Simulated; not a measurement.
# SnO: a frozen normal mode, part 2 of 2

This session takes SnO and sets out to trace the energy along mode 9.

DFT PBEsol, scalar-relativistic, plane waves, PAW. The steps go on from the part before.

## (12) Variant: ecutwfc 250 eV, xc pbe

input.yaml

```yaml
crystal:
  lattice:
    - [3.8053768948, 0.0, 0.0]
    - [0.0, 3.8053768948, 0.0]
    - [0.0, 0.0, 4.7531851815]
  atoms:
    - { symbol: Sn, position: [0.0, 0.5, 0.2423986461] }
    - { symbol: Sn, position: [0.5, 0.0, 0.7576013539] }
    - { symbol: O, position: [0.0, 0.0, 0.0220904501] }
    - { symbol: O, position: [0.5, 0.5, -0.0220904501] }
basis:
  ecutwfc: "250 eV"
kpoints:
  mp_grid: { grid: [12, 12, 10] }
hamiltonian:
  xc: pbe
scf:
  occupations: { method: gaussian, width: 0.15 }
output:
  forces: true
  eigenvalues: true
  stress: true
```

Started as:

```bash
dft run input.yaml --threads 2 --pin off --max-ram 5120MiB --backend cpu --events-out ev --progress --plain --runs-dir out
```

Log, shortened:

```text
Warning: basis.ecutwfc = 250 eV is below the records' recommended 420 eV, and the density's cutoff is lower with it unless basis.ecutrho_ratio is high enough to keep the records' density cutoff: compare with a run at a higher cutoff
Warning: RAYON_NUM_THREADS=2 ignored (pool sized by the plan → 2); use --threads N
[...]
Pseudopotentials: kind: paw
Pseudopotential: Sn, paw, valence charge 14, recommended cutoff 420 eV (normal), Sn.paw
Pseudopotential: O, paw, valence charge 6, recommended cutoff 420 eV (normal), O.paw
Functional definition: PBE
[...]
Crystal: 4 atoms, lattice volume = 68.830 Å³
Basis set: ecut = 250 eV, 609 PW (Γ), exchange–correlation on 40×40×50 points (8 copies of the dense FFT grid, shifted against one another)
Bands: 24, of which v1, the nominal top of the filled ones, is band 20 counted from 1 (19 counted from 0)
Symmetry: 8 space group operations
Space group: Pmmn (ITA 59), of the structure as read, at distance tolerance 4.1e-5 Å
k-points: 294 of 1440
[...]
SCF iter   1: F=—  HF=-13178.863823 eV  |F-HF|=—  |Δ(HF+E_count)|=         —  Δρ=4.23e-2  dr2=4.61e-1  ethr=1.77e-3  ⟨swp⟩=5.4  Hψ=28907  notcnv=0
[...]
SCF iter   8: F=-13178.756380 eV  HF=-13178.756380 eV  |F-HF|=9.63e-9  |Δ(HF+E_count)|=   1.07e-7  Δρ=3.86e-6  dr2=1.01e-8  ethr=2.50e-10  ⟨swp⟩=5.9  Hψ=30409  notcnv=0
[...]
SCF converged after 8 iterations
Free energy (F): -13178.756380 eV
[...]
E sigma→0 (E₀):  -13178.755444 eV
Entropy (-TS):   -0.001872 eV (-0.468 meV/atom)
Fermi energy:    10.338913 eV
[...]
--- Forces (eV/Å), atoms counted from 1 ---
  atom   1  Sn     0.00000000     0.00000000     0.23042178
  atom   2  Sn     0.00000000     0.00000000    -0.23042178
  atom   3  O      0.00000000     0.00000000    -0.82207962
  atom   4  O      0.00000000     0.00000000     0.82207962
[...]
--- Stress (GPa, compression-positive) ---
       -0.713317       0.000000       0.000000
        0.000000       7.117195       0.000000
        0.000000       0.000000       3.144820
  P = ⅓ Tr σ = 3.1829 GPa (31.829 kbar)
--- Band table (eV; the first three rows and the last of 294) ---
[... band rows left out ...]
[...]
```

Wall time 3.2 s (2 threads of Intel Xeon 6975P-C (Granite Rapids), shared host); peak memory 0.47 GiB.

| run | ending | energy change | pressure (GPa) | gap (eV) | force (eV/Å) | cycles | time |
| --- | --- | --- | --- | --- | --- | --- | --- |
| step 11 | converged | - | 0.4 | 0.00 | 0.74 | 7 | 6 s |
| variant | converged | not comparable | 3.2 | 0.00 | 0.82 | 8 | 3.2 s |

A change of functional puts the total energy on another scale; the pressure goes from 0.4 to 3.2 GPa and the largest force goes from 0.74 to 0.82 eV/Å. The cutoff changed too. The cutoff is under what these potentials recommend, as the log warns, so basis error is mixed in. Cost: 8 SCF cycles against 7, 3.2 s against 6 s.

## (13) At x = 0.075 Å

input.yaml

```yaml
crystal:
  lattice:
    - [3.8053768948, 0.0, 0.0]
    - [0.0, 3.8053768948, 0.0]
    - [0.0, 0.0, 4.7531851815]
  atoms:
    - { symbol: Sn, position: [0.0, 0.5, 0.2423986461] }
    - { symbol: Sn, position: [0.5, 0.0, 0.7576013539] }
    - { symbol: O, position: [0.0, 0.0, 0.0157788929] }
    - { symbol: O, position: [0.5, 0.5, -0.0157788929] }
basis:
  ecutwfc: 420
kpoints:
  mp_grid: { grid: [12, 12, 10] }
hamiltonian:
  xc: pbesol
scf:
  occupations: { method: gaussian, width: 0.15 }
output:
  forces: true
  stress: true
  eigenvalues: true
```

Started as:

```bash
dft run input.yaml --threads 2 --pin off --max-ram 5120MiB --backend cpu --events-out ev --progress --plain --runs-dir out
```

Log, shortened:

```text
Warning: RAYON_NUM_THREADS=2 ignored (pool sized by the plan → 2); use --threads N
[...]
[... 4 set-up lines as earlier in the session ...]
[...]
Crystal: 4 atoms, lattice volume = 68.830 Å³
Basis set: ecut = 420 eV, 1335 PW (Γ), exchange–correlation on 54×54×64 points (8 copies of the dense FFT grid, shifted against one another)
Bands: 24, of which v1, the nominal top of the filled ones, is band 20 counted from 1 (19 counted from 0)
[... 2 set-up lines as earlier in the session ...]
k-points: 294 of 1440
[...]
SCF iter   1: F=—  HF=-13021.408819 eV  |F-HF|=—  |Δ(HF+E_count)|=         —  Δρ=1.41e-2  dr2=1.14e-1  ethr=1.77e-3  ⟨swp⟩=5.6  Hψ=31261  notcnv=0
[...]
SCF iter   7: F=-13021.381899 eV  HF=-13021.381899 eV  |F-HF|=1.31e-10  |Δ(HF+E_count)|=   3.37e-7  Δρ=6.05e-6  dr2=2.91e-8  ethr=2.50e-10  ⟨swp⟩=6.5  Hψ=32488  notcnv=0
[...]
SCF converged after 7 iterations
Free energy (F): -13021.381899 eV
[...]
E sigma→0 (E₀):  -13021.381001 eV
Entropy (-TS):   -0.001796 eV (-0.449 meV/atom)
Fermi energy:    10.149621 eV
[...]
--- Forces (eV/Å), atoms counted from 1 ---
  atom   1  Sn     0.00000000     0.00000000     0.06734998
  atom   2  Sn     0.00000000     0.00000000    -0.06734998
  atom   3  O      0.00000000     0.00000000    -0.52733480
  atom   4  O      0.00000000     0.00000000     0.52733480
[...]
--- Stress (GPa, compression-positive) ---
       -2.065081       0.000000       0.000000
        0.000000       2.451428       0.000000
        0.000000       0.000000       0.187312
  P = ⅓ Tr σ = 0.1912 GPa (1.912 kbar)
--- Band table (eV; the first three rows and the last of 294) ---
[... band rows left out ...]
[...]
```

It took 6.2 s on 2 threads of Intel Xeon 6975P-C (Granite Rapids), shared host; peak memory 0.63 GiB.

## (14) Variant: chi_scale 0.1

input.yaml: that of step 13 with these lines changed.

```diff
@@ -18,5 +18,6 @@
   occupations: { method: gaussian, width: 0.15 }
+  initial_density: { chi_scale: 0.1 }
 output:
   forces: true
+  eigenvalues: true
   stress: true
-  eigenvalues: true
```

Started as:

```bash
dft run input.yaml --threads 2 --pin off --max-ram 5120MiB --backend cpu --events-out ev --progress --plain --runs-dir out
```

Log, shortened:

```text
Warning: RAYON_NUM_THREADS=2 ignored (pool sized by the plan → 2); use --threads N
[...]
[... 4 set-up lines as earlier in the session ...]
[...]
Crystal: 4 atoms, lattice volume = 68.830 Å³
Basis set: ecut = 420 eV, 1335 PW (Γ), exchange–correlation on 54×54×64 points (8 copies of the dense FFT grid, shifted against one another)
Bands: 24, of which v1, the nominal top of the filled ones, is band 20 counted from 1 (19 counted from 0)
[... 2 set-up lines as earlier in the session ...]
k-points: 294 of 1440
[...]
SCF iter   1: F=—  HF=-13022.016790 eV  |F-HF|=—  |Δ(HF+E_count)|=         —  Δρ=5.27e-2  dr2=2.39e0  ethr=3.10e-3  ⟨swp⟩=5.6  Hψ=31740  notcnv=0
[...]
SCF iter   9: F=-13021.381899 eV  HF=-13021.381899 eV  |F-HF|=2.99e-8  |Δ(HF+E_count)|=   2.24e-7  Δρ=9.82e-6  dr2=7.92e-8  ethr=2.50e-10  ⟨swp⟩=7.1  Hψ=35405  notcnv=0
[...]
SCF converged after 9 iterations
Free energy (F): -13021.381899 eV
[...]
E sigma→0 (E₀):  -13021.381001 eV
Entropy (-TS):   -0.001797 eV (-0.449 meV/atom)
Fermi energy:    10.149682 eV
[...]
--- Forces (eV/Å), atoms counted from 1 ---
  atom   1  Sn     0.00000000     0.00000000     0.06751180
  atom   2  Sn     0.00000000     0.00000000    -0.06751180
  atom   3  O      0.00000000     0.00000000    -0.52734437
  atom   4  O      0.00000000     0.00000000     0.52734437
[...]
--- Stress (GPa, compression-positive) ---
       -2.065937       0.000000       0.000000
        0.000000       2.450469       0.000000
        0.000000       0.000000       0.186548
  P = ⅓ Tr σ = 0.1904 GPa (1.904 kbar)
--- Band table (eV; the first three rows and the last of 294) ---
[... band rows left out ...]
[...]
```

Wall time 7 s (2 threads of Intel Xeon 6975P-C (Granite Rapids), shared host); peak memory 0.62 GiB.

| run | ending | energy change | pressure (GPa) | gap (eV) | force (eV/Å) | cycles | time |
| --- | --- | --- | --- | --- | --- | --- | --- |
| step 13 | converged | 0 | 0.2 | 0.00 | 0.53 | 7 | 6.2 s |
| variant | converged | 0.0 meV/atom | 0.2 | 0.00 | 0.53 | 9 | 7 s |

Same state: the changed start leaves the energy within 0.5 meV/atom. Cost: 9 SCF cycles against 7.

## (15) x = 0.045 Å

input.yaml: that of step 13 with these lines changed.

```diff
@@ -8,4 +8,4 @@
     - { symbol: Sn, position: [0.5, 0.0, 0.7576013539] }
-    - { symbol: O, position: [0.0, 0.0, 0.0157788929] }
-    - { symbol: O, position: [0.5, 0.5, -0.0157788929] }
+    - { symbol: O, position: [0.0, 0.0, 0.0094673358] }
+    - { symbol: O, position: [0.5, 0.5, -0.0094673358] }
 basis:
@@ -22 +22,5 @@
   eigenvalues: true
+  write_density: true
+  write_potential: true
+  elf: true
+  volumetric_format: npy
```

Started as:

```bash
dft run input.yaml --threads 2 --pin off --max-ram 5120MiB --backend cpu --events-out ev --progress --plain --runs-dir out
```

Log:

```text
Warning: RAYON_NUM_THREADS=2 ignored (pool sized by the plan → 2); use --threads N
Engine: dft, x86_64-unknown-linux-gnu
[... 4 set-up lines as earlier in the session ...]
  exchange = pbesol_x
  correlation = pbesol_c
Crystal: 4 atoms, lattice volume = 68.830 Å³
Basis set: ecut = 420 eV, 1335 PW (Γ), exchange–correlation on 54×54×64 points (8 copies of the dense FFT grid, shifted against one another)
Bands: 24, of which v1, the nominal top of the filled ones, is band 20 counted from 1 (19 counted from 0)
[... 2 set-up lines as earlier in the session ...]
k-points: 294 of 1440
Non-local potential: Sn, projectors of the file, l = 0: 2, l = 1: 2, l = 2: 2, l = 3: 2
Non-local potential: O, projectors of the file, l = 0: 2, l = 1: 2, l = 2: 1
PAW form: soft (Blöchl's): semilocal exchange-correlation on the pseudo side does not see the compensation charge
PAW frozen core: Sn, regenerated for the run's functional, and the local potential with it (the file was generated under x = pbe(κ = 0.804, μ = 0.2195149727645171), c = pbe(β = 0.06672455060314922))
PAW frozen core: O, regenerated for the run's functional, and the local potential with it (the file was generated under x = pbe(κ = 0.804, μ = 0.2195149727645171), c = pbe(β = 0.06672455060314922))
PAW one-centre angular grid: Sn, 590 points (default); XC on 64 Gauss nodes
PAW one-centre angular grid: O, 110 points (default); XC on 64 Gauss nodes
Initial density: superposition of atomic densities (neutral atoms: chi_scale 0, normalization atom), corrected by the library's trained network
Initial wavefunctions: pseudopotential atomic-orbital guess
Functional: x = pbesol(κ = 0.804, μ = 0.12345679012345678), c = pbesol(β = 0.046)
SCF iter   1: F=—  HF=-13021.434105 eV  |F-HF|=—  |Δ(HF+E_count)|=         —  Δρ=1.40e-2  dr2=1.13e-1  ethr=1.77e-3  ⟨swp⟩=5.6  Hψ=31244  notcnv=0
preconditioner: auto → Kerker (q_TF=auto, 2.492 Å⁻¹)  [metal: Δε(μ)=0.137 eV  Ē_g=17.989 eV  σ=0.150 eV  W_gap=0.47  n_scr=18 (ndim 8)  ℏωp=28.3 eV  f_vac=0.014  D(μ)=0.21/eV (n_scr^D=0)]
SCF iter   2: F=—  HF=-13021.407456 eV  |F-HF|=—  |Δ(HF+E_count)|=   2.66e-2  Δρ=2.42e-3  dr2=2.53e-3  ethr=2.83e-4  ⟨swp⟩=2.0  Hψ=12087  notcnv=0
SCF iter   3: F=—  HF=-13021.407197 eV  |F-HF|=—  |Δ(HF+E_count)|=   2.58e-4  Δρ=1.17e-3  dr2=8.11e-4  ethr=6.32e-6  ⟨swp⟩=2.7  Hψ=12208  notcnv=0
SCF iter   4: F=—  HF=-13021.407167 eV  |F-HF|=—  |Δ(HF+E_count)|=   3.04e-5  Δρ=2.86e-4  dr2=9.51e-5  ethr=2.03e-6  ⟨swp⟩=2.1  Hψ=12887  notcnv=0
SCF iter   5: F=—  HF=-13021.407190 eV  |F-HF|=—  |Δ(HF+E_count)|=   2.26e-5  Δρ=9.50e-5  dr2=9.84e-6  ethr=2.38e-7  ⟨swp⟩=2.4  Hψ=12967  notcnv=0
SCF iter   6: F=—  HF=-13021.407194 eV  |F-HF|=—  |Δ(HF+E_count)|=   4.13e-6  Δρ=2.74e-5  dr2=5.84e-7  ethr=2.46e-8  ⟨swp⟩=2.1  Hψ=9204  notcnv=0
SCF iter   7: F=-13021.407194 eV  HF=-13021.407194 eV  |F-HF|=1.47e-9  |Δ(HF+E_count)|=   3.31e-7  Δρ=6.06e-6  dr2=2.83e-8  ethr=2.50e-10  ⟨swp⟩=10.5  Hψ=56289  notcnv=0
SCF 1 converged in 7 iterations: F = -13021.407194 eV  dr2 = 2.83e-8
SCF converged after 7 iterations
Free energy (F): -13021.407194 eV
Harris-Foulkes:  -13021.407194 eV  (|F-HF|=1.47e-9)
Internal energy: -13021.405420 eV  (E = F + TS)
E sigma→0 (E₀):  -13021.406307 eV
Entropy (-TS):   -0.001774 eV (-0.443 meV/atom)
Fermi energy:    10.153080 eV
--- Per-component energies (eV) ---
  E_band       = -179.626894
  E_kinetic    = 723.763945
  E_local      = -2593.963795  (includes V_loc(G=0)·N_el)
  E_nonlocal   = 36.363257
  E_hartree    = 1408.077615
  E_xc         = -904.375301
  E_vxc        = -380.992672  (∫ρ·V_xc dr)
  E_paw        = -8435.169069  (= ΣΔE_a)
  E_vpaw       = -780.952972  (= ΣTr[D̂ρ^β])
  E_aug_tail   = 0.004797  (compensation charges beyond the density's cutoff)
  E_ewald      = -3256.747123
  E_core_change = 0.640255  (= ΣΔE_core)
  E_smearing   = -0.001774  (= −TS)
  E_closure    = -0.000000  (closes the sum)
  Σ components = -13021.407194   (vs F -13021.407194, Δ=0.00e0)
--- Forces (eV/Å), atoms counted from 1 ---
  atom   1  Sn     0.00000000     0.00000000     0.02891141
  atom   2  Sn     0.00000000     0.00000000    -0.02891141
  atom   3  O      0.00000000     0.00000000    -0.31595256
  atom   4  O      0.00000000     0.00000000     0.31595256
  max |Σ_I F_I| component: 5.55e-17 eV/Å
--- Stress (GPa, compression-positive) ---
       -1.289987       0.000000       0.000000
        0.000000       1.410002       0.000000
        0.000000       0.000000       0.058653
  P = ⅓ Tr σ = 0.0596 GPa (0.596 kbar)
--- Band table (eV; the first three rows and the last of 294) ---
  k-point 0: bands = ["-11.8828", "-11.4389", "-11.4358", "-11.4355", "-11.3880", "-11.3789", "-11.3261", "-11.3210", "-11.3002", "-11.2985", "-10.1068", "-7.3953", "2.4297", "3.2286", "3.6866", "3.8000", "6.5773", "6.7730", "6.9919", "10.0703", "12.2267", "14.5761", "14.6010", "14.6857"]
  k-point 1: bands = ["-11.8808", "-11.4409", "-11.4332", "-11.4329", "-11.3866", "-11.3775", "-11.3275", "-11.3223", "-11.3032", "-11.3014", "-10.1024", "-7.3955", "2.0254", "3.6991", "3.7370", "3.8126", "6.5696", "6.7702", "6.9917", "10.0060", "12.0655", "14.1982", "14.3576", "14.6442"]
  k-point 2: bands = ["-11.8755", "-11.4463", "-11.4257", "-11.4255", "-11.3826", "-11.3732", "-11.3315", "-11.3262", "-11.3116", "-11.3099", "-10.0908", "-7.3959", "1.4938", "3.7323", "3.8460", "4.5778", "6.5483", "6.7628", "6.9909", "9.7506", "11.7847", "13.6248", "13.8242", "14.5245"]
  k-point 293: bands = ["-11.7904", "-11.7904", "-11.3958", "-11.3958", "-11.3684", "-11.3684", "-11.3412", "-11.3412", "-11.2976", "-11.2976", "-8.2970", "-8.2970", "1.0249", "1.0249", "4.3903", "4.3903", "7.2053", "7.2053", "7.6270", "7.6270", "12.3341", "12.3341", "14.2403", "14.2403"]
```

Run time: 7.9 s. Hardware: 2 threads of Intel Xeon 6975P-C (Granite Rapids), shared host; peak memory 0.64 GiB.

Density in a lattice plane of the grid's cell (edges 3.81 and 4.75 Å, at 0.000 of the third edge), which holds Sn and O.

Values in e/Å³, 12 rows by 10 columns:
```
 3.80  2.14  0.67  0.43  0.93  1.49  0.93  0.43  0.67  2.14
 0.63  0.49  0.39  0.99  4.75  9.03  4.75  0.99  0.39  0.49
 0.14  0.16  0.30  1.49  8.30 16.48  8.30  1.49  0.30  0.16
 0.06  0.09  0.23  0.88  3.72  6.82  3.72  0.88  0.23  0.09
 0.05  0.07  0.14  0.35  0.78  1.12  0.78  0.35  0.14  0.07
 0.04  0.05  0.09  0.15  0.24  0.28  0.24  0.15  0.09  0.05
 0.05  0.05  0.06  0.07  0.09  0.10  0.09  0.07  0.06  0.05
 0.07  0.06  0.05  0.04  0.04  0.04  0.04  0.04  0.05  0.06
 0.18  0.15  0.08  0.04  0.03  0.02  0.03  0.04  0.08  0.15
 0.93  0.61  0.22  0.07  0.04  0.03  0.04  0.07  0.22  0.61
 5.07  2.75  0.61  0.16  0.07  0.06  0.07  0.16  0.61  2.75
 7.59  4.68  0.93  0.26  0.19  0.21  0.19  0.26  0.93  4.68
```
Columns run along the first of these edges and rows up along the second, over one cell in 10 and 12 even steps from the bottom left corner. Atoms in the plane (fractional): Sn at (0.50, 0.76), O at (0.00, 0.01).

ELF in the same plane.

Ten even steps from '0' (0.00) to '9' (0.83):
```
68998522223222258998
99996322222222236999
98863222100012223688
65432231000001322345
22222331000001332222
11123442000002443211
00134443211123444310
00135555433345555310
00135666555556665310
00123677777777763210
00012357888887532100
00001124577754211000
00000011233321100000
11100000000000000011
33211000000000001123
77653100000000013567
99976310000000136799
89998521000001258999
56999631111111369996
25899631111111369985
```
Columns run along the first of these edges and rows up along the second, over one cell in 20 and 20 even steps from the bottom left corner. Atoms in the plane (fractional): Sn at (0.50, 0.76), O at (0.00, 0.01).

Both are smooth fields of the valence electrons: close to the nuclei they are not physical.

Maxima of ELF outside the ion cores: 0.83 in the shell around O, 0.6 Å from O; 0.74 beside Sn, off the lines to its neighbours, 1.4 Å from Sn.

## (16) At x = 0.015 Å

input.yaml: that of step 15 with these lines changed.

```diff
@@ -8,4 +8,4 @@
     - { symbol: Sn, position: [0.5, 0.0, 0.7576013539] }
-    - { symbol: O, position: [0.0, 0.0, 0.0094673358] }
-    - { symbol: O, position: [0.5, 0.5, -0.0094673358] }
+    - { symbol: O, position: [0.0, 0.0, 0.0031557786] }
+    - { symbol: O, position: [0.5, 0.5, -0.0031557786] }
 basis:
@@ -22,5 +22 @@
   eigenvalues: true
-  write_density: true
-  write_potential: true
-  elf: true
-  volumetric_format: npy
```

Started as:

```bash
dft run input.yaml --threads 2 --pin off --max-ram 5120MiB --backend cpu --events-out ev --progress --plain --runs-dir out
```

Log, shortened:

```text
[...]
SCF converged after 7 iterations
Free energy (F): -13021.419828 eV
[...]
E sigma→0 (E₀):  -13021.418946 eV
Entropy (-TS):   -0.001762 eV (-0.441 meV/atom)
Fermi energy:    10.154809 eV
[...]
--- Forces (eV/Å), atoms counted from 1 ---
  atom   1  Sn     0.00000000     0.00000000     0.00949449
  atom   2  Sn     0.00000000     0.00000000    -0.00949449
  atom   3  O      0.00000000     0.00000000    -0.10523829
  atom   4  O      0.00000000     0.00000000     0.10523829
[...]
--- Stress (GPa, compression-positive) ---
       -0.455160       0.000000       0.000000
        0.000000       0.443173       0.000000
        0.000000       0.000000      -0.006855
  P = ⅓ Tr σ = -0.0063 GPa (-0.063 kbar)
--- Band table (eV; the first three rows and the last of 294) ---
  k-point 0: bands = ["-11.8792", "-11.4347", "-11.4347", "-11.4309", "-11.3873", "-11.3774", "-11.3254", "-11.3199", "-11.2986", "-11.2980", "-10.1141", "-7.3928", "2.4200", "3.2275", "3.7245", "3.7624", "6.5843", "6.8557", "6.9288", "10.0733", "12.2243", "14.6014", "14.6089", "14.6454"]
[...]
```

Wall time 6.2 s (2 threads of Intel Xeon 6975P-C (Granite Rapids), shared host); peak memory 0.63 GiB.

## (17) All points together

Collected from the runs (energy zero: the undisturbed cell):

| x (Å) | ΔE (meV/cell) | force along the mode (eV/Å) | pressure (GPa) |
| --- | --- | --- | --- |
| -0.120 | 101.3 | 1.693 | 0.5 |
| -0.060 | 25.3 | 0.843 | 0.1 |
| 0.000 | 0.0 | 0.000 | 0.0 |
| 0.015 | 1.6 | -0.210 | 0.0 |
| 0.030 | 6.3 | -0.421 | 0.0 |
| 0.045 | 14.2 | -0.632 | 0.1 |
| 0.075 | 39.5 | -1.055 | 0.2 |
| 0.090 | 56.9 | -1.267 | 0.3 |
| 0.105 | 77.5 | -1.479 | 0.4 |

Not run, since symmetry makes them alike: 0.120 repeats -0.120, -0.090 repeats 0.090, 0.060 repeats -0.060, -0.030 repeats 0.030. Energy, pressure and gap are the same there.

## (18) Summary of results

What follows sums up all 2 parts.

| quantity | value |
| --- | --- |
| harmonic wavenumber of the mode | 345 cm⁻¹ |
| the same from the force at an amplitude of 0.015 Å | 345 cm⁻¹ |
| step 6, run with occupations.method fermi_dirac, occupations.width 2.0 (against step 5) | converged, 8 SCF cycles; not a sound result |
| step 9, run with mp_grid.shift [0.5, 0.5, 0.5] (against step 8) | 0.0 meV/atom |
| step 12, run with ecutwfc 250 eV, xc pbe (against step 11) | converged; the pressure goes from 0.4 to 3.2 GPa; the largest force goes from 0.74 to 0.82 eV/Å |
| step 14, run with chi_scale 0.1 (against step 13) | 0.0 meV/atom |

**Reading.** The force at the smallest amplitude gives 345 cm⁻¹ against 345 cm⁻¹ from the phonon run, so the curve is close to a parabola there. The undisturbed cell stays the lowest of the sampled points.
